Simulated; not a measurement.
# EuAl2Ga2 (I4/mmm): the equilibrium volume, part 3 of 4

At what volume is EuAl2Ga2 (I4/mmm) free of pressure?

DFT r²SCAN, scalar-relativistic, plane waves, PAW (the target; the first runs use scalar-relativistic PBE). The steps go on from the part before.

### 4 Volume 20.156 Å³/atom, shape and atoms relaxed

input.yaml reads:

```yaml
crystal:
  lattice:
    - [-2.1473766711, 2.1473766711, 5.4639522188]
    - [2.1473766711, -2.1473766711, 5.4639522188]
    - [2.1473766711, 2.1473766711, -5.4639522188]
  atoms:
    - { symbol: Al, position: [0.75, 0.25, 0.5] }
    - { symbol: Al, position: [0.25, 0.75, 0.5] }
    - { symbol: Eu, position: [0.0, 0.0, 0.0], spin: 7.54 }
    - { symbol: Ga, position: [0.6142835691, 0.6142835691, 0.0] }
    - { symbol: Ga, position: [0.3857164309, 0.3857164309, 0.0] }
basis:
  ecutwfc: 500
  ecutrho_ratio: 4
kpoints:
  mp_grid: { grid: [10, 10, 10] }
hamiltonian:
  xc: r2scan
scf:
  occupations: { method: gaussian, width: 0.05 }
output:
  forces: true
  stress: true
  eigenvalues: true
  populations: true
magnetization:
  spin_polarized: true
relax:
  f_tol: 0.01
  max_steps: 40
  cell: { stress_tol: 0.1, fix: [volume] }
```

Launch:

```
$ dft run input.yaml --threads 4 --pin off --max-ram 7168MiB --backend cpu --events-out ev --progress --plain --runs-dir out
```

Log:

```text
Warning: where an SCF of this run starts from atoms to list the orders of its open shells, Eu (site 2, from 0) starts with 6.32 μB on its 4f shell and 0.68 μB on its 5d shell, in the place of the 7.54 μB that the deck gives it: its open shells can hold no more by Hund's first rule. To start from spheres of the given moment, type scf.initial_density.shell_occupations: []
Warning: RAYON_NUM_THREADS=4 ignored (pool sized by the plan → 4); use --threads N
basis.fft_grid_basis auto: the FFT boxes are laid along the combinations [[1, 0, 1], [0, 1, 1], [0, 0, 1]] of the cell's own vectors, 4.295, 4.295 and 6.251 Å long. The dense box has 32×32×48 points. Along the cell's own vectors, as sized, it would have 48×48×48, 2.25 times as many. Of the 16 symmetry operations that the crystal satisfies within crystal.symmetry.tolerance (time reversal apart; of a slab, those that keep its plane) the dense box along the cell's own vectors carries 16, and the one as laid loses 12 of those. basis.fft_grid_basis: typed keeps the cell's own vectors: state it where this run's energies or levels are differenced outside the engine with another run's, or held beside a run that keeps those vectors.
Eu: projections on atomic orbitals take those of the free atom [Kr 4d10] 4f7 5s2 5p6 5d0 6s2, of charge +0.00 (hamiltonian.pseudopotentials.projection_atoms); the dataset's partial waves leave at most 1.0e-3 of an orbital's norm unspanned inside its sphere
Engine: dft, aarch64-unknown-linux-gnu
Pseudopotentials: kind: paw
Pseudopotential: Al, paw, valence charge 3, recommended cutoff 500 eV (meta_gga), Al.paw
Pseudopotential: Eu, paw, valence charge 17, recommended cutoff 500 eV (meta_gga), Eu.paw
Pseudopotential: Ga, paw, valence charge 13, recommended cutoff 500 eV (meta_gga), Ga.paw
Functional definition: r2SCAN
  parameter k0 = 0.174
  parameter k1 = 0.065
  parameter a1 = 4.9479
  exchange = r2scan_x(k0 = k0, k1 = k1, a1 = a1)
  correlation = r2scan_c
Crystal: 5 atoms, lattice volume = 100.782 Å³
Basis set: ecut = 500 eV, 2563 PW (Γ), FFT grids on a1+a3, a2+a3, a3, exchange–correlation on 128×128×192 points (64 copies of the dense FFT grid, shifted against one another)
Bands: 34, of which v1, the nominal top of the filled ones, is band 25 counted from 1 (24 counted from 0)
Symmetry: 16 space group operations
Space group: I4/mmm (ITA 139), of the structure as read, at distance tolerance 4.7e-5 Å
Magnetic group: BNS 139.531 (UNI 1191), of the structure as read, at distance tolerance 4.7e-5 Å
k-points: 102 of 1000
Non-local potential: Al, projectors of the file, l = 0: 2, l = 1: 2, l = 2: 1
Non-local potential: Eu, projectors of the file, l = 0: 3, l = 1: 2, l = 2: 2, l = 3: 3
Non-local potential: Ga, projectors of the file, l = 0: 2, l = 1: 2, l = 2: 3, l = 3: 1
PAW form: soft (Blöchl's): semilocal exchange-correlation on the pseudo side does not see the compensation charge
PAW frozen core: Al, regenerated for the run's functional (the file was generated under x = pbe(κ = 0.804, μ = 0.2195149727645171), c = pbe(β = 0.06672455060314922))
PAW frozen core: Eu, regenerated for the run's functional (the file was generated under x = pbe(κ = 0.804, μ = 0.2195149727645171), c = pbe(β = 0.06672455060314922))
PAW frozen core: Ga, regenerated for the run's functional (the file was generated under x = pbe(κ = 0.804, μ = 0.2195149727645171), c = pbe(β = 0.06672455060314922))
PAW one-centre angular grid: Al, 302 points (default); XC on 160 Gauss nodes
PAW one-centre angular grid: Eu, 2702 points (default); XC on 160 Gauss nodes
PAW one-centre angular grid: Ga, 590 points (default); XC on 160 Gauss nodes
Initial density: superposition of atomic densities (chi_scale 0.1, normalization cell)
Starting moments: Σ|m| = 7.54 μB on 1 of 5 sites
Initial wavefunctions: pseudopotential atomic-orbital guess
Functional: x = r2scan, c = r2scan; τ floored in thin density (d = 2e-4 eV/Å³)
iter 1 solved again at ethr=1.48e-3 eV; its pass at ethr=3.10e-3 eV (dr2=7.28e-1 eV) is discarded
SCF iter   1: F=—  HF=-17442.922286 eV  |F-HF|=—  |Δ(HF+E_count)|=         —  Δρ=2.93e-2 (↑2.93e-2 ↓1.95e-2)  dr2=7.34e-1  dr2_τ=4.75e-3  dr2_m=3.74e-1  M=6.936 μB ∫|m|=7.040 μB  β_m=1.00  ethr=1.48e-3  ⟨swp⟩=2.7  Hψ=40882  notcnv=0  defer=2
Mixer restart at iter 1: flushing history
preconditioner: auto → Kerker (q_TF=auto, 2.419 Å⁻¹)  [metal: Δε(μ)=0.006 eV  Ē_g=14.058 eV  σ=0.050 eV  W_gap=0.07  n_scr=32 (ndim 8)  ℏωp=25.4 eV  f_vac=0.000  D(μ)=2.91/eV (n_scr^D=22)]
spin=Collinear: Kerker preconditioning applied to the charge; magnetization (m = ρ↑ − ρ↓) channel mixes plain (no charge-response kernel on spin).
SCF iter   2: F=—  HF=-17443.353800 eV  |F-HF|=—  |Δ(HF+E_count)|=   4.32e-1  Δρ=1.13e-2 (↑1.12e-2 ↓1.13e-2)  dr2=4.33e-1  dr2_τ=4.93e-3  dr2_m=1.76e-3  M=6.895 μB ∫|m|=7.091 μB  β_m=1.00  ethr=1.48e-3  ⟨swp⟩=3.5  Hψ=14710  notcnv=0  defer=297  κ⁻¹=1.0e0(r=1)
SCF iter   3: F=—  HF=-17443.542527 eV  |F-HF|=—  |Δ(HF+E_count)|=   1.89e-1  Δρ=8.66e-3 (↑8.66e-3 ↓8.48e-3)  dr2=2.57e-1  dr2_τ=9.63e-4  dr2_m=6.12e-4  M=6.921 μB ∫|m|=7.177 μB  β_m=1.00  ethr=8.83e-4  ⟨swp⟩=2.6  Hψ=10661  notcnv=0  defer=301  κ⁻¹=6.8e-2(r=2)
SCF iter   4: F=—  HF=-17443.907233 eV  |F-HF|=—  |Δ(HF+E_count)|=   3.65e-1  Δρ=4.09e-3 (↑4.09e-3 ↓2.52e-3)  dr2=4.59e-2  dr2_τ=2.16e-4  dr2_m=1.50e-3  M=7.057 μB ∫|m|=7.393 μB  β_m=1.00  ethr=5.25e-4  ⟨swp⟩=3.8  Hψ=15456  notcnv=0  defer=350  κ⁻¹=9.7e-3(r=3)
SCF iter   5: F=—  HF=-17443.942846 eV  |F-HF|=—  |Δ(HF+E_count)|=   3.56e-2  Δρ=3.86e-3 (↑3.86e-3 ↓2.30e-3)  dr2=4.55e-2  dr2_τ=1.21e-4  dr2_m=8.10e-4  M=7.080 μB ∫|m|=7.402 μB  β_m=1.00  ethr=9.37e-5  ⟨swp⟩=2.3  Hψ=9739  notcnv=0  defer=432  κ⁻¹=8.6e-4(r=4)
SCF iter   6: F=—  HF=-17443.969447 eV  |F-HF|=—  |Δ(HF+E_count)|=   2.66e-2  Δρ=2.48e-3 (↑2.48e-3 ↓2.20e-3)  dr2=2.76e-2  dr2_τ=1.56e-4  dr2_m=1.17e-4  M=7.079 μB ∫|m|=7.381 μB  β_m=1.00  ethr=9.29e-5  ⟨swp⟩=2.6  Hψ=11947  notcnv=0  defer=436  κ⁻¹=7.0e-4(r=5)
SCF iter   7: F=—  HF=-17444.008365 eV  |F-HF|=—  |Δ(HF+E_count)|=   3.89e-2  Δρ=8.52e-4 (↑8.52e-4 ↓7.39e-4)  dr2=3.28e-3  dr2_τ=3.01e-5  dr2_m=4.79e-5  M=7.088 μB ∫|m|=7.356 μB  β_m=1.00  ethr=5.62e-5  ⟨swp⟩=4.0  Hψ=15625  notcnv=0  defer=464  κ⁻¹=3.7e-4(r=6)
SCF iter   8: F=—  HF=-17444.010015 eV  |F-HF|=—  |Δ(HF+E_count)|=   1.65e-3  Δρ=5.86e-4 (↑5.72e-4 ↓5.86e-4)  dr2=1.30e-3  dr2_τ=1.06e-5  dr2_m=6.39e-5  M=7.092 μB ∫|m|=7.369 μB  β_m=1.00  ethr=6.70e-6  ⟨swp⟩=2.5  Hψ=12706  notcnv=0  defer=486  κ⁻¹=1.7e-4(r=7)
SCF iter   9: F=—  HF=-17444.010453 eV  |F-HF|=—  |Δ(HF+E_count)|=   4.38e-4  Δρ=4.82e-4 (↑4.82e-4 ↓1.76e-4)  dr2=2.57e-4  dr2_τ=1.43e-6  dr2_m=4.28e-5  M=7.091 μB ∫|m|=7.369 μB  β_m=1.00  ethr=2.66e-6  ⟨swp⟩=2.5  Hψ=13485  notcnv=0  defer=507  κ⁻¹=2.9e-5(r=8)
SCF iter  10: F=—  HF=-17444.010742 eV  |F-HF|=—  |Δ(HF+E_count)|=   2.89e-4  Δρ=1.99e-4 (↑1.99e-4 ↓1.14e-4)  dr2=1.02e-4  dr2_τ=4.49e-7  dr2_m=4.76e-6  M=7.090 μB ∫|m|=7.362 μB  β_m=1.00  ethr=5.25e-7  ⟨swp⟩=2.0  Hψ=12605  notcnv=0  defer=511  κ⁻¹=6.0e-5(r=8)
SCF iter  11: F=—  HF=-17444.010855 eV  |F-HF|=—  |Δ(HF+E_count)|=   1.13e-4  Δρ=8.77e-5 (↑8.17e-5 ↓8.77e-5)  dr2=4.26e-5  dr2_τ=1.28e-7  dr2_m=3.90e-7  M=7.087 μB ∫|m|=7.355 μB  β_m=1.00  ethr=2.08e-7  ⟨swp⟩=2.0  Hψ=12212  notcnv=0  defer=511  κ⁻¹=1.0e-5(r=8)
SCF iter  12: F=—  HF=-17444.010884 eV  |F-HF|=—  |Δ(HF+E_count)|=   2.87e-5  Δρ=4.94e-5 (↑4.94e-5 ↓4.93e-5)  dr2=1.37e-5  dr2_τ=2.98e-8  dr2_m=1.73e-7  M=7.086 μB ∫|m|=7.353 μB  β_m=1.00  ethr=8.69e-8  ⟨swp⟩=2.0  Hψ=11976  notcnv=0  defer=511  κ⁻¹=5.0e-5(r=8)
SCF iter  13: F=—  HF=-17444.010876 eV  |F-HF|=—  |Δ(HF+E_count)|=   7.68e-6  Δρ=6.82e-5 (↑6.82e-5 ↓1.86e-5)  dr2=4.38e-6  dr2_τ=1.85e-8  dr2_m=1.21e-6  M=7.086 μB ∫|m|=7.355 μB  β_m=1.00  ethr=2.79e-8  ⟨swp⟩=2.0  Hψ=11816  notcnv=0  defer=511  κ⁻¹=3.6e-5(r=8)
SCF iter  14: F=—  HF=-17444.010887 eV  |F-HF|=—  |Δ(HF+E_count)|=   1.08e-5  Δρ=2.17e-5 (↑2.17e-5 ↓1.44e-5)  dr2=6.90e-7  dr2_τ=4.81e-9  dr2_m=1.10e-7  M=7.086 μB ∫|m|=7.355 μB  β_m=1.00  ethr=8.94e-9  ⟨swp⟩=2.0  Hψ=11963  notcnv=0  defer=511  κ⁻¹=9.7e-6(r=8)
SCF iter  15: F=—  HF=-17444.010889 eV  |F-HF|=—  |Δ(HF+E_count)|=   2.11e-6  Δρ=1.04e-5 (↑1.03e-5 ↓1.04e-5)  dr2=2.42e-7  dr2_τ=2.34e-9  dr2_m=8.24e-9  M=7.086 μB ∫|m|=7.354 μB  β_m=1.00  ethr=1.41e-9  ⟨swp⟩=2.3  Hψ=12089  notcnv=0  defer=510  κ⁻¹=3.4e-5(r=8)
SCF iter  16: F=—  HF=-17444.010889 eV  |F-HF|=—  |Δ(HF+E_count)|=   7.83e-8  Δρ=1.28e-5 (↑1.28e-5 ↓4.68e-6)  dr2=2.39e-7  dr2_τ=1.06e-9  dr2_m=3.54e-8  M=7.086 μB ∫|m|=7.353 μB  β_m=1.00  ethr=4.93e-10  ⟨swp⟩=2.4  Hψ=11891  notcnv=0  defer=510  κ⁻¹=4.9e-6(r=8)
SCF iter  17: F=—  HF=-17444.010889 eV  |F-HF|=—  |Δ(HF+E_count)|=   3.35e-7  Δρ=3.69e-6 (↑3.69e-6 ↓1.83e-6)  dr2=2.50e-8  dr2_τ=5.31e-11  dr2_m=2.76e-9  M=7.086 μB ∫|m|=7.353 μB  β_m=1.00  ethr=4.88e-10  ⟨swp⟩=2.1  Hψ=11997  notcnv=0  defer=509  κ⁻¹=2.0e-5(r=8)
SCF iter  18: F=-17444.010889 eV  HF=-17444.010889 eV  |F-HF|=2.11e-8  |Δ(HF+E_count)|=   4.83e-8  Δρ=5.26e-6 (↑5.26e-6 ↓1.26e-6)  dr2=3.29e-8  dr2_τ=1.90e-11  dr2_m=5.31e-9  M=7.086 μB ∫|m|=7.353 μB  ethr=5.11e-11  ⟨swp⟩=10.3  Hψ=31334  notcnv=0
SCF 1 converged in 18 iterations: F = -17444.010889 eV  dr2 = 3.29e-8
relax step   1: F+E_penalty+E_count = -17444.01088921 eV  Δ(F+E_penalty+E_count) = +0.000e0 eV  max|allowed force component| = 2.934e-2 eV/Å  Δτ_max = 0.0000 Å  P = -0.687 GPa  Ω = 100.782 Å³  fix = [volume]  reactions: volume -0.687 GPa  (18 SCF iters, dr2 threshold 1.00e-7 eV, accepted)
[... 16 lines left out ...]
relax step   2: F+E_penalty+E_count = -17444.01095124 eV  Δ(F+E_penalty+E_count) = -6.202e-5 eV  max|allowed force component| = 7.370e-3 eV/Å  Δτ_max = 0.0015 Å  P = -0.695 GPa  Ω = 100.782 Å³  energy of the carried Pulay correction = -5.732e-18 eV  fix = [volume]  reactions: volume -0.695 GPa  (9 SCF iters, dr2 threshold 5.38e-8 eV, accepted)
[... 15 lines left out ...]
relax step   3: F+E_penalty+E_count = -17444.01095180 eV  Δ(F+E_penalty+E_count) = -5.641e-7 eV  max|allowed force component| = 7.377e-3 eV/Å  Δτ_max = 0.0000 Å  P = -0.695 GPa  Ω = 100.782 Å³  fix = [volume]  reactions: volume -0.695 GPa  stress off target by 2.11e-2 GPa on what of the cell is left free  SCF on the basis re-selected at this cell (its energy is not comparable with the rows above)  (9 SCF iters)
basis re-selected at this cell: Δ(F+E_penalty+E_count) = -5.641e-7 eV, ΔP = +0.000 GPa vs the last step (what re-selecting the basis moved, of the pressure what is left beyond the Pulay correction that the steps carried, after the strain that the cell walked since its last selection, with what the two solves' SCF thresholds leave and, on support functions, any second-order correction that the steps lacked; it is no measure of the basis error at this ecutwfc). This SCF's stress stands 2.11e-2 GPa from its target on what of the cell is left free (relax.cell.stress_tol is 1.00e-1 GPa) and its largest allowed force component is 7.38e-3 eV/Å (relax.f_tol is 1.00e-2 eV/Å): within both
SCF converged after 9 iterations
Stability not checked: this state was not tested for a lower state beside it, because the mixer in use, unlike msr1, does not test its closes by its own steps (another_mixer; see scf.mixing.algorithm and scf.lower_state_search)
Magnetization: 7.0854 μB (28.0427 up, 20.9573 down)
Absolute magnetization: 7.3565 μB (∫|ρ↑−ρ↓|, with the PAW one-centre terms)
Spin contamination: 0.0769 ħ² per cell (⟨S²⟩ above its minimum at these occupations)
Per-site moments (μB) at R_I (Å): [(-0.015029333515513004, 1.0768806386302485), (-0.01502933351551307, 1.0768806386302485), (6.853599550654335, 1.3543190780422265), (-0.014282510700796391, 1.0289033064215278), (-0.014282510700796324, 1.0289033064215278)]
Free energy (F): -17444.010952 eV
Harris-Foulkes:  -17444.010952 eV  (|F-HF|=1.46e-11)
Internal energy: -17444.008919 eV  (E = F + TS)
E sigma→0 (E₀):  -17444.009935 eV
Entropy (-TS):   -0.002033 eV (-0.407 meV/atom)
Fermi energy:    10.343008 eV
--- Per-component energies (eV) ---
  E_band       = -72.856480
  E_kinetic    = 631.213253
  E_local      = -6238.650418  (includes V_loc(G=0)·N_el)
  E_nonlocal   = 1335.811898
  E_hartree    = 2825.172928
  E_xc         = -372.030010
  E_vxc        = -411.166175  (∫ρ·V_xc dr)
  E_paw        = -11352.550522  (= ΣΔE_a)
  E_vpaw       = -1062.683458  (= ΣTr[D̂ρ^β])
  E_aug_tail   = -0.000087  (compensation charges beyond the density's cutoff)
  E_vtau       = 22.272718  (kinetic-family band-sum trace: ∫τ·v_τ [+ j·A + Jᵃ·Aᵃ] dr)
  E_ewald      = -4271.830348
  E_core_change = -1.145612  (= ΣΔE_core)
  E_smearing   = -0.002033  (= −TS)
  E_closure    = 0.000000  (closes the sum)
  Σ components = -17444.010952   (vs F -17444.010952, Δ=0.00e0)
--- Forces (eV/Å), atoms counted from 1 ---
  atom   1  Al     0.00000000    -0.00000000     0.00000000
  atom   2  Al    -0.00000000     0.00000000    -0.00000000
  atom   3  Eu     0.00000000    -0.00000000    -0.00000000
  atom   4  Ga    -0.00000000    -0.00000000    -0.00737745
  atom   5  Ga     0.00000000     0.00000000     0.00737745
  max |Σ_I F_I| component: 8.67e-18 eV/Å
--- Stress (GPa, compression-positive) ---
       -0.684057       0.000000      -0.000000
        0.000000      -0.684057       0.000000
       -0.000000       0.000000      -0.715683
  P = ⅓ Tr σ = -0.6946 GPa (-6.946 kbar)
--- Band table (eV; the first three rows and the last of 204) ---
  k-point 0 ↑: bands = ["-32.5424", "-10.7834", "-10.6769", "-10.6769", "-5.3367", "-5.2134", "-5.2134", "-5.1468", "-5.1234", "-5.1155", "-5.0769", "-5.0547", "-5.0547", "-4.9609", "-0.7436", "4.1833", "4.8408", "7.6072", "7.6072", "9.1541", "9.5041", "9.5041", "9.7176", "9.7176", "9.7337", "9.7455", "9.8131", "10.2695", "10.5763", "10.7808", "10.7808", "13.3616", "13.5805", "14.7019"]
[... 3 lines left out ...]
--- Relaxed structure (2 steps of the walk, 2 accepted, 1 SCFs on fresh bases) ---
  F+E_penalty+E_count = -17444.01095180 eV   max|allowed force component| = 7.377e-3 eV/Å   (the final SCF, on the basis selected at the relaxed cell)
  cell:  # Å, volume = 100.7821 Å³
    - [-2.1475556646325304, 2.1475556646325304, 5.46304144254599]
    - [2.1475556646325304, -2.1475556646325304, 5.46304144254599]
    - [2.1475556646325304, 2.1475556646325304, -5.46304144254599]
  atoms:
    - { symbol: Al, position: [0.75, 0.25000000000000006, 0.5] }
    - { symbol: Al, position: [0.25000000000000006, 0.75, 0.5] }
    - { symbol: Eu, position: [7.937127771762388e-21, 7.937127771762364e-21, -1.8708266451047645e-35] }
    - { symbol: Ga, position: [0.6141447979162651, 0.6141447979162651, 1.1242188182995617e-35] }
    - { symbol: Ga, position: [0.3858552020837352, 0.3858552020837352, 1.6352924629313245e-35] }
--- Löwdin populations: 5 sites ---
  site symbol       q [e]    m [muB]
     0     Al      2.6872     0.0014
     1     Al      2.6872     0.0014
     2     Eu     16.7655     7.1320
     3     Ga     13.3759    -0.0306
     4     Ga     13.3759    -0.0306
  spilling = 0.002211 (of n_electrons = 49.000000)
```

Wall time 1.8 min (4 threads of Arm Neoverse V2, shared host); peak memory 1.1 GiB.

The steps of the relaxation:

| step | energy from step 1 (meV/atom) | largest force component (eV/Å) | pressure (GPa) | volume (Å³/atom) |
| --- | --- | --- | --- | --- |
| 1 | 0.0 | 0.029 | -0.69 | 20.156 |
| 2 | 0.0 | 0.007 | -0.69 | 20.156 |
| 3 | 0.0 | 0.007 | -0.69 | 20.156 |

Step 1 is the start. Step 3 repeats the geometry before it on a plane-wave basis chosen anew for the final cell, which leaves the energy as it was. The run keeps the 16 symmetry operations that it found, so it can't reach a distortion that breaks them.

This gives: volume 20.156 Å³/atom, pressure -0.69 GPa, no gap, spin moments in the atoms' spheres Eu 6.85 μB.

(Continued in part 4 of 4.)
